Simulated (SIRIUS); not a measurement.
## Si under changes of volume

One of the cells (14.258 Å³/atom); the others are scaled copies at fixed shape and fractional positions:

```
Si
1.0
    -1.63769   -1.63769    1.32907
    -1.63769    1.63769    1.32907
    -3.27538    0.00000   -2.65815
Si
2
Direct
  0.59490 0.49811 0.36934
  0.90510 0.00189 0.13066
```

```yaml
Program: SIRIUS 7.10.0
Functional: PBE
Potentials_or_basis: PseudoDojo 0.4.1 PBE standard (scalar relativistic)
Cutoff: 490 eV
Density_cutoff: 1959 eV
k_mesh: 10 × 10 × 7
Occupations: fermi-dirac, width 0.05 eV
Spin: no spin polarisation
```

```csv
volume (Å³/atom),energy over the lowest point (meV/atom),pressure (GPa),largest force (eV/Å)
13.140,1208.34,139.4,23.897
13.420,972.92,130.5,22.812
13.699,752.50,122.2,21.776
14.258,352.22,107.5,19.843
14.538,?,?,?
14.818,0.00,94.6,18.082
```

Question: What does the run at 14.538 Å³/atom give?

Answer: Energy over the lowest point 170.53 meV/atom; pressure 100.8 GPa; largest force 18.942 eV/Å.

Worked out: A Birch-Murnaghan fit of order 3 (a polynomial in V^(-2/3)) to the other rows has no minimum within the range. It gives 170.32 meV/atom at 14.538 Å³/atom, against the run's 170.53, and -dE/dV = 100.7 GPa, against 100.8.

Energies are extrapolated to zero smearing.

Caveats: forces of over 1 eV/Å show positions far from the minimum, so gaps and moduli don't describe the material at rest.

Cost: 6 timed runs behind this (PBE single point; inputs of 2 atoms) took 39 to 47 s of wall time each (median 44 s), on one thread of Arm Neoverse V2. The hosts were shared, so the times are rough.
